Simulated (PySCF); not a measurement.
# TiH2SClOF (SMILES [OH][Ti]([F])([SH])[Cl]): CAM-B3LYP/3-21G

What is the vertical ionisation energy of TiH2SClOF at CAM-B3LYP/3-21G? The job is set up through a Python script.

Program for the calculation: PySCF 2.14.0.

## 1. Starting point

The species is TiH2SClOF (7 atoms), meant as a singlet with charge 0. As SMILES, `[OH][Ti]([F])([SH])[Cl]`. The shape is that of a PBE0-D4/def2-TZVP optimisation. This is one conformer, not always the lowest.

Bond lengths: O1–Ti2 1.756 Å, Ti2–F3 1.744 Å, Ti2–S4 2.281 Å, Ti2–Cl5 2.196 Å, O1–H6 0.958 Å, S4–H7 1.346 Å. Angles: O1–Ti2–F3 113.0°, O1–Ti2–S4 107.8°, O1–Ti2–Cl5 109.8°, F3–Ti2–S4 107.4°, F3–Ti2–Cl5 108.7°, S4–Ti2–Cl5 110.2°, Ti2–O1–H6 145.0°, Ti2–S4–H7 91.3°.

## 2. The energy at CAM-B3LYP/3-21G

File input.py:

```python
from pyscf import gto, dft

system = gto.M(
    atom=[
    ('O', (-1.058500, -0.829100, -0.478300)),
    ('Ti', (0.497900, -0.058400, -0.217800)),
    ('F', (1.790100, -1.202100, 0.033700)),
    ('S', (0.337000, 1.214500, 1.668400)),
    ('Cl', (1.000900, 1.203500, -1.943300)),
    ('H', (-1.502100, -1.655700, -0.670400)),
    ('H', (-1.004300, 1.259100, 1.562000)),
],
    verbose=4,
    charge=0,
    basis='3-21g',
    spin=0,
    max_memory=1860,
)

calc0 = dft.RKS(system, xc='cam-b3lyp')
calc0.conv_tol = 1e-10
calc0.grids.level = 4
calc0.kernel()
if not calc0.converged:
    calc0 = calc0.newton().run(calc0.mo_coeff, calc0.mo_occ)

etot = calc0.e_tot
print('Final energy', etot)
```

Command:

```console
$ OMP_NUM_THREADS=1 python input.py
```

The log of the run:

```text
PySCF version 2.14.0

[INPUT] num. atoms = 7
[INPUT] num. electrons = 74
[INPUT] charge = 0
[INPUT] spin (= nelec alpha-beta = 2S) = 0
[INPUT] symmetry False subgroup None
[INPUT] Mole.unit = angstrom
[INPUT] Symbol           X                Y                Z      unit          X                Y                Z       unit  Magmom
[INPUT]  1 O     -1.058500000000  -0.829100000000  -0.478300000000 AA   -2.000275102852  -1.566771929877  -0.903856005379 Bohr   0.0
[INPUT]  2 Ti     0.497900000000  -0.058400000000  -0.217800000000 AA    0.940894637421  -0.110360005675  -0.411582349930 Bohr   0.0
[INPUT]  3 F      1.790100000000  -1.202100000000   0.033700000000 AA    3.382798735584  -2.271639774340   0.063683770398 Bohr   0.0
[INPUT]  4 S      0.337000000000   1.214500000000   1.668400000000 AA    0.636837703978   2.295072378284   3.152819066224 Bohr   0.0
[INPUT]  5 Cl     1.000900000000   1.203500000000  -1.943300000000 AA    1.891426878077   2.274285390914  -3.672304777867 Bohr   0.0
[INPUT]  6 H     -1.502100000000  -1.655700000000  -0.670400000000 AA   -2.838557611709  -3.128819544442  -1.266872393908 Bohr   0.0
[INPUT]  7 H     -1.004300000000   1.259100000000   1.562000000000 AA   -1.897851946901   2.379354163440   2.951752206571 Bohr   0.0

nuclear repulsion = 458.830957422641
number of shells = 39
number of NR pGTOs = 144
number of NR cGTOs = 75
basis = 3-21g
ecp = {}

******** <class 'pyscf.dft.rks.RKS'> ********
method = RKS
initial guess = minao
damping factor = 0
level_shift factor = 0
DIIS = <class 'pyscf.scf.diis.CDIIS'>
diis_start_cycle = 1
diis_space = 8
diis_damp = 0
SCF conv_tol = 1e-10
SCF conv_tol_grad = None
SCF max_cycles = 50
direct_scf = True
direct_scf_tol = 1e-13
XC library pyscf.dft.libxc version 7.0.0
    S. Lehtola, C. Steigemann, M. J.T. Oliveira, and M. A.L. Marques.,  SoftwareX 7, 1–5 (2018)
XC functionals = cam-b3lyp
    T. Yanai, D. P. Tew, and N. C. Handy.,  Chem. Phys. Lett. 393, 51 (2004)
radial grids:
    Treutler-Ahlrichs [JCP 102, 346 (1995); DOI:10.1063/1.469408] (M4) radial grids

becke partition: Becke, JCP 88, 2547 (1988); DOI:10.1063/1.454033
pruning grids: <function nwchem_prune>
grids dens level: 4
symmetrized grids: False
atomic radii adjust function: <function treutler_atomic_radii_adjust>
small_rho_cutoff = 0
Set gradient conv threshold to 1e-05
Initial guess from minao.
tot grids = 176624
init E= -1873.89081825689
  HOMO = -0.357215626555899  LUMO = -0.101964279218808  gap/eV = 6.94574
cycle= 1 E= -1874.69757327961  delta_E= -0.807  |g|= 1.16  |ddm|= 2.63
  HOMO = -0.324516715500928  LUMO = -0.270094166025622  gap/eV = 1.48091
cycle= 2 E= -1867.02982519674  delta_E= 7.67  |g|= 7.05  |ddm|= 3.48
  HOMO = -0.317442012506689  LUMO = -0.120244639334757  gap/eV = 5.36601
cycle= 3 E= -1874.89243848901  delta_E= -7.86  |g|= 0.977  |ddm|= 2.42
  HOMO = -0.338287302083133  LUMO = -0.103455624420033  gap/eV = 6.39010
cycle= 4 E= -1875.04917528532  delta_E= -0.157  |g|= 0.25  |ddm|= 0.449
  HOMO = -0.343696290102316  LUMO = -0.0701683760771972  gap/eV = 7.44307
cycle= 5 E= -1875.06411623708  delta_E= -0.0149  |g|= 0.0786  |ddm|= 0.163
  HOMO = -0.338507371569979  LUMO = -0.0643247986632947  gap/eV = 7.46089
cycle= 6 E= -1875.06518011791  delta_E= -0.00106  |g|= 0.0197  |ddm|= 0.0581
  HOMO = -0.339824267440153  LUMO = -0.0659685347551648  gap/eV = 7.45199
cycle= 7 E= -1875.06525824068  delta_E= -7.81e-05  |g|= 0.00495  |ddm|= 0.0183
  HOMO = -0.340545988433623  LUMO = -0.0660859228488619  gap/eV = 7.46844
cycle= 8 E= -1875.06526370194  delta_E= -5.46e-06  |g|= 0.00219  |ddm|= 0.00554
  HOMO = -0.340519172973295  LUMO = -0.0663066429619441  gap/eV = 7.46170
cycle= 9 E= -1875.06526526679  delta_E= -1.56e-06  |g|= 0.000769  |ddm|= 0.00268
  HOMO = -0.34045682610337  LUMO = -0.0661773891945159  gap/eV = 7.46352
cycle= 10 E= -1875.06526555695  delta_E= -2.9e-07  |g|= 0.000248  |ddm|= 0.00124
  HOMO = -0.340482683927469  LUMO = -0.0661535339243624  gap/eV = 7.46488
cycle= 11 E= -1875.06526562293  delta_E= -6.6e-08  |g|= 6.44e-05  |ddm|= 0.000723
  HOMO = -0.340483285671239  LUMO = -0.0661519915867115  gap/eV = 7.46493
cycle= 12 E= -1875.06526562947  delta_E= -6.53e-09  |g|= 1.41e-05  |ddm|= 0.00027
  HOMO = -0.340481540162364  LUMO = -0.0661521797849081  gap/eV = 7.46488
cycle= 13 E= -1875.0652656297  delta_E= -2.32e-10  |g|= 7.6e-06  |ddm|= 4.83e-05
  HOMO = -0.340481679989341  LUMO = -0.0661508163149267  gap/eV = 7.46492
cycle= 14 E= -1875.06526562973  delta_E= -2.77e-11  |g|= 2.2e-06  |ddm|= 1.37e-05
  HOMO = -0.340481550175107  LUMO = -0.0661518219319213  gap/eV = 7.46489
Extra cycle  E= -1875.06526562973  delta_E= -1.82e-12  |g|= 3.35e-06  |ddm|= 5.73e-06
converged SCF energy = -1875.06526562973
Final energy -1875.0652656297273
```

Wall time 22 s (1 thread of Arm Neoverse V1, shared host); peak memory 0.4 GiB.

## 3. The doublet cation, same level

File calc.py:

```python
from pyscf import gto, dft

molecule = gto.Mole()
molecule.atom = '''
O   -1.058500  -0.829100  -0.478300
Ti   0.497900  -0.058400  -0.217800
F    1.790100  -1.202100   0.033700
S    0.337000   1.214500   1.668400
Cl   1.000900   1.203500  -1.943300
H   -1.502100  -1.655700  -0.670400
H   -1.004300   1.259100   1.562000
'''
molecule.verbose = 4
molecule.basis = '3-21g'
molecule.max_memory = 1860
molecule.spin = 1
molecule.charge = 1
molecule.build()

mf = dft.UKS(molecule)
mf.xc = 'cam-b3lyp'
mf.grids.level = 4
mf.conv_tol = 1e-10
mf.kernel()
if not mf.converged:
    mf = mf.newton().run(mf.mo_coeff, mf.mo_occ)

e_final = mf.e_tot
print('E = %.10f Eh' % e_final)
```

Command:

```console
$ OMP_NUM_THREADS=1 python calc.py
```

The log of the run:

```text
PySCF version 2.14.0

[INPUT] num. atoms = 7
[INPUT] num. electrons = 73
[INPUT] charge = 1
[INPUT] spin (= nelec alpha-beta = 2S) = 1
[INPUT] symmetry False subgroup None
[INPUT] Mole.unit = angstrom
[INPUT] Symbol           X                Y                Z      unit          X                Y                Z       unit  Magmom
[INPUT]  1 O     -1.058500000000  -0.829100000000  -0.478300000000 AA   -2.000275102852  -1.566771929877  -0.903856005379 Bohr   0.0
[INPUT]  2 Ti     0.497900000000  -0.058400000000  -0.217800000000 AA    0.940894637421  -0.110360005675  -0.411582349930 Bohr   0.0
[INPUT]  3 F      1.790100000000  -1.202100000000   0.033700000000 AA    3.382798735584  -2.271639774340   0.063683770398 Bohr   0.0
[INPUT]  4 S      0.337000000000   1.214500000000   1.668400000000 AA    0.636837703978   2.295072378284   3.152819066224 Bohr   0.0
[INPUT]  5 Cl     1.000900000000   1.203500000000  -1.943300000000 AA    1.891426878077   2.274285390914  -3.672304777867 Bohr   0.0
[INPUT]  6 H     -1.502100000000  -1.655700000000  -0.670400000000 AA   -2.838557611709  -3.128819544442  -1.266872393908 Bohr   0.0
[INPUT]  7 H     -1.004300000000   1.259100000000   1.562000000000 AA   -1.897851946901   2.379354163440   2.951752206571 Bohr   0.0

nuclear repulsion = 458.830957422641
number of shells = 39
number of NR pGTOs = 144
number of NR cGTOs = 75
basis = 3-21g
ecp = {}

******** <class 'pyscf.dft.uks.UKS'> ********
method = UKS
initial guess = minao
damping factor = 0
level_shift factor = 0
DIIS = <class 'pyscf.scf.diis.CDIIS'>
diis_start_cycle = 1
diis_space = 8
diis_damp = 0
SCF conv_tol = 1e-10
SCF conv_tol_grad = None
SCF max_cycles = 50
direct_scf = True
direct_scf_tol = 1e-13
number electrons alpha = 37  beta = 36
XC library pyscf.dft.libxc version 7.0.0
    S. Lehtola, C. Steigemann, M. J.T. Oliveira, and M. A.L. Marques.,  SoftwareX 7, 1–5 (2018)
XC functionals = cam-b3lyp
    T. Yanai, D. P. Tew, and N. C. Handy.,  Chem. Phys. Lett. 393, 51 (2004)
radial grids:
    Treutler-Ahlrichs [JCP 102, 346 (1995); DOI:10.1063/1.469408] (M4) radial grids

becke partition: Becke, JCP 88, 2547 (1988); DOI:10.1063/1.454033
pruning grids: <function nwchem_prune>
grids dens level: 4
symmetrized grids: False
atomic radii adjust function: <function treutler_atomic_radii_adjust>
small_rho_cutoff = 0
Set gradient conv threshold to 1e-05
tot grids = 176624
init E= -1873.89081825689
[... the frontier-level lines of each cycle are left out ...]

cycle= 1 E= -1874.27435420126  delta_E= -0.384  |g|= 0.837  |ddm|=  1.9
cycle= 2 E= -1863.32619074891  delta_E= 10.9  |g|= 5.82  |ddm|= 2.71
cycle= 3 E= -1874.2816906592  delta_E=  -11  |g|= 1.04  |ddm|= 1.91
cycle= 4 E= -1874.64235163389  delta_E= -0.361  |g|= 0.361  |ddm|= 0.49
cycle= 5 E= -1874.67142381194  delta_E= -0.0291  |g|= 0.201  |ddm|= 0.18
cycle= 6 E= -1874.68903374055  delta_E= -0.0176  |g|= 0.0297  |ddm|= 0.122
cycle= 7 E= -1874.68948650529  delta_E= -0.000453  |g|= 0.0135  |ddm|= 0.0414
cycle= 8 E= -1874.68958735348  delta_E= -0.000101  |g|= 0.00433  |ddm|= 0.0141
cycle= 9 E= -1874.68960839743  delta_E= -2.1e-05  |g|= 0.00174  |ddm|= 0.00712
cycle= 10 E= -1874.68961764413  delta_E= -9.25e-06  |g|= 0.000946  |ddm|= 0.00545
cycle= 11 E= -1874.68962295671  delta_E= -5.31e-06  |g|= 0.000471  |ddm|= 0.00519
cycle= 12 E= -1874.68962557532  delta_E= -2.62e-06  |g|= 0.000242  |ddm|= 0.00452
cycle= 13 E= -1874.68962642437  delta_E= -8.49e-07  |g|= 0.000123  |ddm|= 0.00292
cycle= 14 E= -1874.68962663206  delta_E= -2.08e-07  |g|= 5.99e-05  |ddm|= 0.00161
cycle= 15 E= -1874.68962666136  delta_E= -2.93e-08  |g|= 4.81e-05  |ddm|= 0.000534
cycle= 16 E= -1874.68962666653  delta_E= -5.17e-09  |g|= 3.26e-05  |ddm|= 0.000154
cycle= 17 E= -1874.68962666919  delta_E= -2.66e-09  |g|= 1.42e-05  |ddm|= 0.000135
cycle= 18 E= -1874.68962667027  delta_E= -1.09e-09  |g|= 6.9e-06  |ddm|= 9.41e-05
cycle= 19 E= -1874.6896266704  delta_E= -1.26e-10  |g|= 6.06e-06  |ddm|= 2.93e-05
cycle= 20 E= -1874.68962667048  delta_E= -8.09e-11  |g|= 1.82e-06  |ddm|= 2.26e-05
Extra cycle  E= -1874.6896266705  delta_E= -1.86e-11  |g|= 1.72e-06  |ddm|= 5.98e-06
converged SCF energy = -1874.6896266705  <S^2> = 0.75971843  2S+1 = 2.0096949
E = -1874.6896266705 Eh
```

Run time: 49 s. Hardware: 1 thread of Arm Neoverse V1, shared host; peak memory 0.41 GiB.

## 4. Summary of results

Level: CAM-B3LYP/3-21G.

```
                                          quantity           value
                   singlet TiH2SClOF: total energy  -1875.06527 Eh
                  singlet TiH2SClOF: dipole moment          4.84 D
                    singlet TiH2SClOF: HOMO energy        -9.26 eV
                    singlet TiH2SClOF: LUMO energy        -1.80 eV
                  singlet TiH2SClOF: HOMO–LUMO gap         7.46 eV
                      doublet cation: total energy  -1874.68963 Eh
doublet cation: HOMO energy (highest over α and β)       -15.76 eV
 doublet cation: LUMO energy (lowest over α and β)       -11.22 eV
                              doublet cation: ⟨S²⟩           0.760
vertical ionisation energy (to the doublet cation)       10.222 eV
```

What this shows: Removing an electron at fixed nuclei costs 10.22 eV (986 kJ/mol). The negative HOMO energy of the first species, 9.26 eV, lies 0.96 eV below that difference. Mulliken charges (doublet cation) run from -0.58 on O1 to +1.18 on Ti2; they depend strongly on the basis.
